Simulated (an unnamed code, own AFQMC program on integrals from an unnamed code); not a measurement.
**NbF3 (singlet): AFQMC on the coupled-cluster ladder as a fragment species, def2-TZVP**

Aim: compute NbF3 (singlet) with auxiliary-field quantum Monte Carlo on the same integrals as coupled cluster, and set the energies side by side.

Computed with the unnamed code, Gaussian basis, and an in-house AFQMC program on its integrals; all values are calculated. Level: def2-TZVP, frozen cores.

Plan: CCSD(T) on RHF; CCSD(T) on RHF; CCSD(T) on RHF; PBE (unrestricted); r2SCAN (unrestricted); PBE0 (unrestricted); B3LYP (unrestricted); B2PLYP (unrestricted); Phaseless AFQMC, CISD trial on RHF; UHF; CCSD(T) on UHF; Phaseless AFQMC, CISD trial on UHF.

1 further run of the same task is left out (it didn't finish).

## Step 1: The geometry

The geometry is a PBE0/def2-SVP stationary point (not a proven minimum). No spin-orbit coupling is included. Elements past krypton take def2 core potentials.

4 atoms, charge 0, spin multiplicity 1.

Atoms are counted from 1 here; the program's logs count them from 0.

Bond lengths: Nb1–F2 1.837 Å, Nb1–F3 1.837 Å, Nb1–F4 1.837 Å. Angles: F2–Nb1–F3 120.0°, F2–Nb1–F4 120.0°, F3–Nb1–F4 120.0°.

## Step 2: CCSD(T) on RHF

The input, in.yaml:

```yaml
crystal:
  periodic: [false, false, false]
  atoms:
    - {symbol: Nb, position_ang: [-0.134108, 0.242553, -0.372927]}
    - {symbol: F, position_ang: [-1.381889, 1.100482, 0.667675]}
    - {symbol: F, position_ang: [-0.581441, -1.305841, -1.254953]}
    - {symbol: F, position_ang: [1.557238, 0.940007, -0.542095]}
basis:
  gaussian: {orbitals: def2-TZVP}
magnetization: {spin_polarized: false}
correlation: {method: ccsd_t, electrons: outside_noble_gas, hamiltonian_folder: ham}
```

Launch:

```bash
> dft run in.yaml --threads 1 --pin off --events-out ev --progress --plain --max-ram 24576MiB --backend cuda --devices 0, --max-vram 18GiB
```

Log:

```text
Functional definition: HF
  name "HF"
  cite "Fock, Z. Phys. 61, 126 (1930) doi:10.1007/BF01340294"
  parent pbe
  exchange = exact_x
  correlation = 0
981 factors; integrals over basis functions are off by at most 8.0e-4 eV
mean field evaluation 1: about -9650.6998 eV, gradient 6.0e1 eV
mean field evaluation 2: about -9650.8341 eV, gradient 6.0e1 eV
mean field evaluation 4: about -9659.0731 eV, gradient 6.0e0 eV
mean field evaluation 8: about -9659.4992 eV, gradient 1.2e0 eV
mean field evaluation 16: about -9659.5114 eV, gradient 9.6e-7 eV
mean field evaluation 32: about -9659.4840 eV, gradient 5.6e-1 eV
mean field evaluation 64: about -9657.6924 eV, gradient 7.8e-1 eV
mean field evaluation 96: about -9657.6916 eV, gradient 2.7e-1 eV
mean field evaluation 128: about -9657.6917 eV, gradient 7.4e-4 eV
mean field -9659.51142821 eV, -354.9804975346 hartree, gradient 9.6e-7 eV, S^2 0.000000; 6 other end points of the search recorded, 0 dependent functions left out; unrestricted orbitals would lower it
determinant -9659.51142821 eV, -354.9804975346 hartree, with singles and doubles -9683.49022652 eV, -355.8617021193 hartree
determinant -9657.69185394 eV, -354.9136294137 hartree, with singles and doubles -9681.34871712 eV, -355.7830031003 hartree
determinant -9657.69184332 eV, -354.9136290233 hartree, with singles and doubles -9681.34868845 eV, -355.7830020468 hartree
determinant -9657.69166662 eV, -354.9136225297 hartree, with singles and doubles -9681.34568838 eV, -355.7828917963 hartree
7 core orbitals not correlated: weight in the atoms' cores, before any rotation towards them, 0.892 or more for the frozen orbitals, at most 0.101 for the correlated occupied ones
reference -9659.51142821 eV, -354.9804975346 hartree; 13, 13 occupied and 113, 113 virtual orbitals, 981 factors
second order -24.19256982 eV of doubles, -0.00000000 eV of singles
cycle   1  -23.97637392 eV  change    -2.7e0 eV  update   3.0e-2
cycle   2  -24.03234912 eV  change   -5.6e-2 eV  update   1.0e-2
cycle   3  -24.03015552 eV  change    2.2e-3 eV  update   6.1e-3
cycle   4  -24.03622620 eV  change   -6.1e-3 eV  update   2.9e-3
cycle   5  -24.03565940 eV  change    5.7e-4 eV  update   1.1e-3
cycle   6  -24.03795057 eV  change   -2.3e-3 eV  update   5.8e-4
cycle   7  -24.03815292 eV  change   -2.0e-4 eV  update   3.4e-4
cycle   8  -24.03831874 eV  change   -1.7e-4 eV  update   2.1e-4
cycle   9  -24.03823600 eV  change    8.3e-5 eV  update   1.0e-4
cycle  10  -24.03826770 eV  change   -3.2e-5 eV  update   4.1e-5
cycle  11  -24.03830641 eV  change   -3.9e-5 eV  update   1.3e-5
cycle  12  -24.03831150 eV  change   -5.1e-6 eV  update   4.9e-6
perturbative correction -0.88259076 eV, -0.0324346121 hartree
Total energy: -9684.43233047 eV, -355.8963238006 hartree
```

It took 7 s on 1 × NVIDIA H100 80GB HBM3 with 1 thread of AMD EPYC 7R13 (Zen 3), shared host; peak host memory 5.3 GiB.

From the report: correlation -24.9209 eV; T1 0.024; largest double amplitude 0.07.

This run also writes the integrals to the folder ham.

## Step 3: CCSD(T) on RHF

Edit in.yaml of step 2 so:

```diff
@@ -8,4 +8,4 @@
 basis:
-  gaussian: {orbitals: def2-TZVP}
+  gaussian: {orbitals: def2-TZVPP}
 magnetization: {spin_polarized: false}
-correlation: {method: ccsd_t, electrons: outside_noble_gas, hamiltonian_folder: ham}
+correlation: {method: ccsd_t, electrons: outside_noble_gas}
```

Same command.

Log:

```text
Functional definition: HF
  name "HF"
  cite "Fock, Z. Phys. 61, 126 (1930) doi:10.1007/BF01340294"
  parent pbe
  exchange = exact_x
  correlation = 0
1002 factors; integrals over basis functions are off by at most 1.1e-3 eV
mean field evaluation 1: about -9650.9278 eV, gradient 6.0e1 eV
mean field evaluation 2: about -9651.0838 eV, gradient 6.1e1 eV
mean field evaluation 4: about -9659.3357 eV, gradient 6.0e0 eV
mean field evaluation 8: about -9659.7621 eV, gradient 1.2e0 eV
mean field evaluation 16: about -9659.7748 eV, gradient 2.2e-6 eV
mean field evaluation 32: about -9659.4004 eV, gradient 1.1e1 eV
mean field evaluation 64: about -9657.7666 eV, gradient 6.9e0 eV
mean field evaluation 96: about -9657.9152 eV, gradient 5.8e-1 eV
mean field evaluation 128: about -9657.9386 eV, gradient 5.2e-3 eV
mean field -9659.77476023 eV, -354.9901748080 hartree, gradient 2.2e-6 eV, S^2 0.000000; 6 other end points of the search recorded, 0 dependent functions left out; unrestricted orbitals would lower it
determinant -9659.77476023 eV, -354.9901748080 hartree, with singles and doubles -9684.08701436 eV, -355.8836336679 hartree
determinant -9657.93866172 eV, -354.9226994323 hartree, with singles and doubles -9681.95333847 eV, -355.8052225249 hartree
determinant -9657.93863505 eV, -354.9226984522 hartree, with singles and doubles -9681.95328420 eV, -355.8052205308 hartree
determinant -9657.93858774 eV, -354.9226967136 hartree, with singles and doubles -9681.95426101 eV, -355.8052564277 hartree
7 core orbitals not correlated: weight in the atoms' cores, before any rotation towards them, 0.890 or more for the frozen orbitals, at most 0.104 for the correlated occupied ones
reference -9659.77476023 eV, -354.9901748080 hartree; 13, 13 occupied and 129, 129 virtual orbitals, 1002 factors
second order -24.51533914 eV of doubles, -0.00000000 eV of singles
cycle   1  -24.28201654 eV  change    -2.7e0 eV  update   2.9e-2
cycle   2  -24.34518809 eV  change   -6.3e-2 eV  update   8.8e-3
cycle   3  -24.33957859 eV  change    5.6e-3 eV  update   5.4e-3
cycle   4  -24.34573031 eV  change   -6.2e-3 eV  update   2.6e-3
cycle   5  -24.34517626 eV  change    5.5e-4 eV  update   1.1e-3
cycle   6  -24.34694645 eV  change   -1.8e-3 eV  update   5.1e-4
cycle   7  -24.34731879 eV  change   -3.7e-4 eV  update   2.8e-4
cycle   8  -24.34745798 eV  change   -1.4e-4 eV  update   1.6e-4
cycle   9  -24.34739776 eV  change    6.0e-5 eV  update   8.9e-5
cycle  10  -24.34741076 eV  change   -1.3e-5 eV  update   3.9e-5
cycle  11  -24.34744774 eV  change   -3.7e-5 eV  update   1.3e-5
cycle  12  -24.34745337 eV  change   -5.6e-6 eV  update   4.6e-6
perturbative correction -0.92249025 eV, -0.0339008914 hartree
Total energy: -9685.04470385 eV, -355.9188281073 hartree
```

Run time: 9.5 s. Hardware: 1 × NVIDIA H100 80GB HBM3 with 1 thread of AMD EPYC 7R13 (Zen 3), shared host; peak host memory 5.3 GiB.

From the report: correlation -25.2699 eV; T1 0.024; largest double amplitude 0.07.

## Step 4: CCSD(T) on RHF

Edit in.yaml of step 3 so:

```diff
@@ -8,3 +8,3 @@
 basis:
-  gaussian: {orbitals: def2-TZVPP}
+  gaussian: {orbitals: "def2-QZVPP.json"}
 magnetization: {spin_polarized: false}
```

Same command.

Log:

```text
Functional definition: HF
  name "HF"
  cite "Fock, Z. Phys. 61, 126 (1930) doi:10.1007/BF01340294"
  parent pbe
  exchange = exact_x
  correlation = 0
1634 factors; integrals over basis functions are off by at most 8.4e-4 eV
mean field evaluation 1: about -9651.6831 eV, gradient 6.0e1 eV
mean field evaluation 2: about -9651.8005 eV, gradient 6.0e1 eV
mean field evaluation 4: about -9659.8128 eV, gradient 5.9e0 eV
mean field evaluation 8: about -9660.2183 eV, gradient 1.1e0 eV
mean field evaluation 16: about -9660.2299 eV, gradient 2.6e-6 eV
mean field evaluation 32: about -9660.2130 eV, gradient 8.6e-1 eV
mean field evaluation 64: about -9658.4025 eV, gradient 4.1e-2 eV
mean field evaluation 96: about -9658.4026 eV, gradient 8.4e-3 eV
mean field -9660.22994499 eV, -355.0069025393 hartree, gradient 2.6e-6 eV, S^2 0.000000; 6 other end points of the search recorded, 0 dependent functions left out; unrestricted orbitals would lower it
mean field evaluation 128: about -9660.2418 eV, gradient 6.3e0 eV
determinant -9660.22994499 eV, -355.0069025393 hartree, with singles and doubles -9686.74159473 eV, -355.9811876970 hartree
determinant -9658.40264007 eV, -354.9397503221 hartree, with singles and doubles -9684.67452168 eV, -355.9052241637 hartree
determinant -9658.40254329 eV, -354.9397467656 hartree, with singles and doubles -9684.68081498 eV, -355.9054554382 hartree
7 core orbitals not correlated: weight in the atoms' cores, before any rotation towards them, 0.888 or more for the frozen orbitals, at most 0.105 for the correlated occupied ones
reference -9660.22994499 eV, -355.0069025393 hartree; 13, 13 occupied and 232, 232 virtual orbitals, 1634 factors
second order -26.71291807 eV of doubles, -0.00000000 eV of singles
cycle   1  -26.25754474 eV  change    -3.3e0 eV  update   3.4e-2
cycle   2  -26.34701069 eV  change   -8.9e-2 eV  update   9.5e-3
cycle   3  -26.33809093 eV  change    8.9e-3 eV  update   5.7e-3
cycle   4  -26.34228891 eV  change   -4.2e-3 eV  update   2.7e-3
cycle   5  -26.34275133 eV  change   -4.6e-4 eV  update   1.2e-3
cycle   6  -26.34465833 eV  change   -1.9e-3 eV  update   5.6e-4
cycle   7  -26.34474408 eV  change   -8.6e-5 eV  update   2.9e-4
cycle   8  -26.34507382 eV  change   -3.3e-4 eV  update   1.7e-4
cycle   9  -26.34508233 eV  change   -8.5e-6 eV  update   9.3e-5
cycle  10  -26.34502414 eV  change    5.8e-5 eV  update   4.1e-5
cycle  11  -26.34506117 eV  change   -3.7e-5 eV  update   1.4e-5
cycle  12  -26.34506854 eV  change   -7.4e-6 eV  update   6.0e-6
perturbative correction -1.06802065 eV, -0.0392490348 hartree
Total energy: -9687.64303417 eV, -356.0143149856 hartree
```

It took 8 s on 1 × NVIDIA H100 80GB HBM3 with 1 thread of AMD EPYC 7R13 (Zen 3), shared host; peak host memory 5.3 GiB.

From the report: correlation -27.4131 eV; T1 0.023; largest double amplitude 0.06.

## Step 5: PBE (unrestricted)

Edit in.yaml of step 4 so:

```diff
@@ -8,4 +8,5 @@
 basis:
-  gaussian: {orbitals: "def2-QZVPP.json"}
-magnetization: {spin_polarized: false}
-correlation: {method: ccsd_t, electrons: outside_noble_gas}
+  gaussian: {orbitals: def2-TZVP}
+magnetization: {spin_polarized: true, initial_magnetization: 0}
+hamiltonian: {xc: {name: PBE}}
+output: {orbitals: {seedname: orbitals}}
```

Launch:

```bash
> dft run in.yaml --threads 1 --pin off --events-out ev --progress --plain --max-ram 8192MiB --backend cpu
```

Log:

```text
Functional definition: PBE
  name "PBE"
  cite "Perdew, Burke & Ernzerhof, Phys. Rev. Lett. 77, 3865 (1996) doi:10.1103/PhysRevLett.77.3865"
  parent pbe
  parameter kappa = 0.804
  parameter beta = 0.06672455060314922
  exchange = pbe_x(kappa = kappa, mu = beta*pi^2/3)
  correlation = pbe_c(beta = beta)
786 factors; their error is unknown
mean field evaluation 1: about -9697.0676 eV, gradient 4.2e1 eV
mean field evaluation 2: about -9635.9823 eV, gradient 1.5e2 eV
mean field evaluation 4: about -9701.6781 eV, gradient 7.9e0 eV
mean field evaluation 8: about -9701.9474 eV, gradient 8.7e-2 eV
mean field evaluation 16: about -9701.9474 eV, gradient 2.6e-5 eV
mean field evaluation 32: about -9702.0141 eV, gradient 5.2e-3 eV
mean field evaluation 64: about -9702.0140 eV, gradient 7.5e-6 eV
mean field evaluation 96: about -9702.0038 eV, gradient 8.9e-1 eV
mean field -9702.01406563 eV, -356.5424406506 hartree, gradient 7.7e-6 eV, S^2 0.475109; 12 other end points of the search recorded, 0 dependent functions left out
reference -9702.01413109 eV, -356.5424430563 hartree; 20, 20 occupied and 113, 113 virtual orbitals, 786 factors
Total energy: -9702.01413109 eV, -356.5424430563 hartree
```

It took 46 s on 1 thread of AMD EPYC 7R13 (Zen 3), shared host; peak memory 5.3 GiB.

From the report: ⟨S²⟩ of the determinant 0.475 (pure singlet: 0.00).

## Step 6: r2SCAN (unrestricted)

Edit in.yaml of step 5 so:

```diff
@@ -10,3 +10,2 @@
 magnetization: {spin_polarized: true, initial_magnetization: 0}
-hamiltonian: {xc: {name: PBE}}
-output: {orbitals: {seedname: orbitals}}
+hamiltonian: {xc: {name: r2SCAN}}
```

The command is unchanged.

Log:

```text
Functional definition: r2SCAN
  name "r2SCAN"
  cite "Furness, Kaplan, Ning, Perdew & Sun, J. Phys. Chem. Lett. 11, 8208 (2020) doi:10.1021/acs.jpclett.0c02405"
  cite "Furness, Kaplan, Ning, Perdew & Sun, J. Phys. Chem. Lett. 11, 9248 (2020) doi:10.1021/acs.jpclett.0c03077"
  parent r2scan
  parameter k0 = 0.174
  parameter k1 = 0.065
  parameter a1 = 4.9479
  exchange = r2scan_x(k0 = k0, k1 = k1, a1 = a1)
  correlation = r2scan_c
786 factors; their error is unknown
mean field evaluation 1: about -9701.4281 eV, gradient 4.2e1 eV
mean field evaluation 2: about -9647.0106 eV, gradient 1.4e2 eV
mean field evaluation 4: about -9706.2199 eV, gradient 5.9e0 eV
mean field evaluation 8: about -9706.3671 eV, gradient 7.6e-2 eV
mean field evaluation 16: about -9706.3672 eV, gradient 1.3e-5 eV
mean field evaluation 32: about -9706.5379 eV, gradient 2.3e-1 eV
mean field evaluation 64: about -9706.5371 eV, gradient 2.3e-1 eV
mean field evaluation 96: about -9706.5386 eV, gradient 9.4e-4 eV
mean field -9706.53863049 eV, -356.7087153425 hartree, gradient 9.2e-6 eV, S^2 0.648665; 10 other end points of the search recorded, 0 dependent functions left out
reference -9706.53866113 eV, -356.7087164683 hartree; 20, 20 occupied and 113, 113 virtual orbitals, 786 factors
Total energy: -9706.53866113 eV, -356.7087164683 hartree
```

It took 2.5 min on 1 thread of AMD EPYC 7R13 (Zen 3), shared host; peak memory 5.3 GiB.

From the report: ⟨S²⟩ of the determinant 0.649 (pure singlet: 0.00). The determinant is far from a pure spin state, so its energy mixes those of several spin states (harmless only where they are near-degenerate, as at dissociation).

## Step 7: PBE0 (unrestricted)

Edit in.yaml of step 6 so:

```diff
@@ -10,2 +10,3 @@
 magnetization: {spin_polarized: true, initial_magnetization: 0}
-hamiltonian: {xc: {name: r2SCAN}}
+hamiltonian: {xc: {name: PBE0}}
+output: {orbitals: {seedname: orbitals}}
```

Same command.

Log:

```text
Functional definition: PBE0
  name "PBE0"
  cite "Adamo & Barone, J. Chem. Phys. 110, 6158 (1999) doi:10.1063/1.478522"
  cite "Perdew, Burke & Ernzerhof, Phys. Rev. Lett. 77, 3865 (1996) doi:10.1103/PhysRevLett.77.3865"
  parent pbe
  parameter a = 0.25
  parameter kappa = 0.804
  parameter beta = 0.06672455060314922
  exchange = (1 - a)*pbe_x(kappa = kappa, mu = beta*pi^2/3) + a*exact_x
  correlation = pbe_c(beta = beta)
839 factors; their error is unknown
mean field evaluation 1: about -9695.4129 eV, gradient 4.2e1 eV
mean field evaluation 2: about -9660.8264 eV, gradient 1.2e2 eV
mean field evaluation 4: about -9700.4778 eV, gradient 3.3e0 eV
mean field evaluation 8: about -9700.5776 eV, gradient 2.9e-2 eV
mean field evaluation 16: about -9700.5776 eV, gradient 3.8e-5 eV
mean field evaluation 32: about -9700.7080 eV, gradient 4.8e-4 eV
mean field evaluation 64: about -9700.7079 eV, gradient 3.1e-5 eV
mean field -9700.70797999 eV, -356.4944428886 hartree, gradient 3.0e-6 eV, S^2 0.615785; 9 other end points of the search recorded, 0 dependent functions left out
reference -9700.70802904 eV, -356.4944446910 hartree; 20, 20 occupied and 113, 113 virtual orbitals, 839 factors
Total energy: -9700.70802904 eV, -356.4944446910 hartree
```

It took 62 s on 1 thread of AMD EPYC 7R13 (Zen 3), shared host; peak memory 5.3 GiB.

From the report: ⟨S²⟩ of the determinant 0.616 (pure singlet: 0.00). The determinant is far from a pure spin state, so its energy mixes those of several spin states (harmless only where they are near-degenerate, as at dissociation).

## Step 8: B3LYP (unrestricted)

Edit in.yaml of step 7 so:

```diff
@@ -10,3 +10,2 @@
 magnetization: {spin_polarized: true, initial_magnetization: 0}
-hamiltonian: {xc: {name: PBE0}}
-output: {orbitals: {seedname: orbitals}}
+hamiltonian: {xc: {name: B3LYP}}
```

The command is unchanged.

Log:

```text
Functional definition: B3LYP
  name "B3LYP"
  cite "Stephens, Devlin, Chabalowski & Frisch, J. Phys. Chem. 98, 11623 (1994) doi:10.1021/j100096a001"
  cite "Becke, Phys. Rev. A 38, 3098 (1988) doi:10.1103/PhysRevA.38.3098"
  cite "Lee, Yang & Parr, Phys. Rev. B 37, 785 (1988) doi:10.1103/PhysRevB.37.785"
  cite "Vosko, Wilk & Nusair, Can. J. Phys. 58, 1200 (1980) doi:10.1139/p80-159"
  parameter a0 = 0.2
  parameter ax = 0.72
  parameter ac = 0.81
  exchange = (1 - a0 - ax)*slater_x + ax*b88_x + a0*exact_x
  correlation = (1 - ac)*vwn_rpa_c + ac*lyp_c
839 factors; their error is unknown
mean field evaluation 1: about -9703.7503 eV, gradient 4.5e1 eV
mean field evaluation 2: about -9656.8453 eV, gradient 1.3e2 eV
mean field evaluation 4: about -9709.3434 eV, gradient 4.4e0 eV
mean field evaluation 8: about -9709.4692 eV, gradient 3.6e-2 eV
mean field evaluation 16: about -9709.5003 eV, gradient 5.4e-1 eV
mean field evaluation 32: about -9709.5282 eV, gradient 1.8e-2 eV
mean field evaluation 64: about -9709.5277 eV, gradient 1.4e-1 eV
mean field evaluation 96: about -9709.5282 eV, gradient 8.0e-5 eV
mean field -9709.52820363 eV, -356.8185801290 hartree, gradient 3.5e-6 eV, S^2 0.467428; 16 other end points of the search recorded, 0 dependent functions left out
reference -9709.52847404 eV, -356.8185900662 hartree; 20, 20 occupied and 113, 113 virtual orbitals, 839 factors
Total energy: -9709.52847404 eV, -356.8185900662 hartree
```

Wall time 1.7 min (1 thread of AMD EPYC 7R13 (Zen 3), shared host); peak memory 5.3 GiB.

From the report: ⟨S²⟩ of the determinant 0.467 (pure singlet: 0.00).

## Step 9: B2PLYP (unrestricted)

Edit in.yaml of step 8 so:

```diff
@@ -10,2 +10,3 @@
 magnetization: {spin_polarized: true, initial_magnetization: 0}
-hamiltonian: {xc: {name: B3LYP}}
+hamiltonian: {xc: {name: B2PLYP}}
+correlation: {electrons: outside_noble_gas}
```

The command is unchanged.

Log:

```text
Functional definition: B2PLYP
  name "B2PLYP"
  cite "Grimme, J. Chem. Phys. 124, 034108 (2006) doi:10.1063/1.2148954"
  cite "Becke, Phys. Rev. A 38, 3098 (1988) doi:10.1103/PhysRevA.38.3098"
  cite "Lee, Yang & Parr, Phys. Rev. B 37, 785 (1988) doi:10.1103/PhysRevB.37.785"
  parameter a = 0.53
  parameter c = 0.27
  exchange = (1 - a)*b88_x + a*exact_x
  correlation = (1 - c)*lyp_c + c*(mp2_os + mp2_ss)
981 factors; integrals over basis functions are off by at most 8.0e-4 eV
mean field evaluation 1: about -9685.3355 eV, gradient 4.4e1 eV
mean field evaluation 2: about -9685.4005 eV, gradient 4.4e1 eV
mean field evaluation 4: about -9691.9059 eV, gradient 2.5e0 eV
mean field evaluation 8: about -9692.0085 eV, gradient 3.9e-1 eV
mean field evaluation 16: about -9692.0122 eV, gradient 3.8e-4 eV
mean field evaluation 32: about -9692.1373 eV, gradient 1.3e0 eV
mean field evaluation 64: about -9692.1648 eV, gradient 6.2e-2 eV
mean field evaluation 96: about -9692.1651 eV, gradient 3.3e-2 eV
mean field evaluation 128: about -9692.1651 eV, gradient 7.0e-3 eV
mean field evaluation 160: about -9692.1624 eV, gradient 3.8e-1 eV
mean field -9692.16510567 eV, -356.1804980479 hartree, gradient 2.1e-10 eV, S^2 0.660399; 8 other end points of the search recorded, 0 dependent functions left out
7 core orbitals not correlated: weight in the atoms' cores, before any rotation towards them, 0.933 or more for the frozen orbitals, at most 0.062 for the correlated occupied ones
reference -9692.16526899 eV, -356.1805040497 hartree; 13, 13 occupied and 113, 113 virtual orbitals, 981 factors
second order -29.19613703 eV of doubles, -0.00000000 eV of singles
Total energy: -9700.04822599 eV, -356.4701973761 hartree
```

It took 2.7 min on 1 thread of AMD EPYC 7R13 (Zen 3), shared host; peak memory 5.3 GiB.

From the report: ⟨S²⟩ of the determinant 0.660 (pure singlet: 0.00). The determinant is far from a pure spin state, so its energy mixes those of several spin states (harmless only where they are near-degenerate, as at dissociation).

(Part 1 of 2 ends here.)
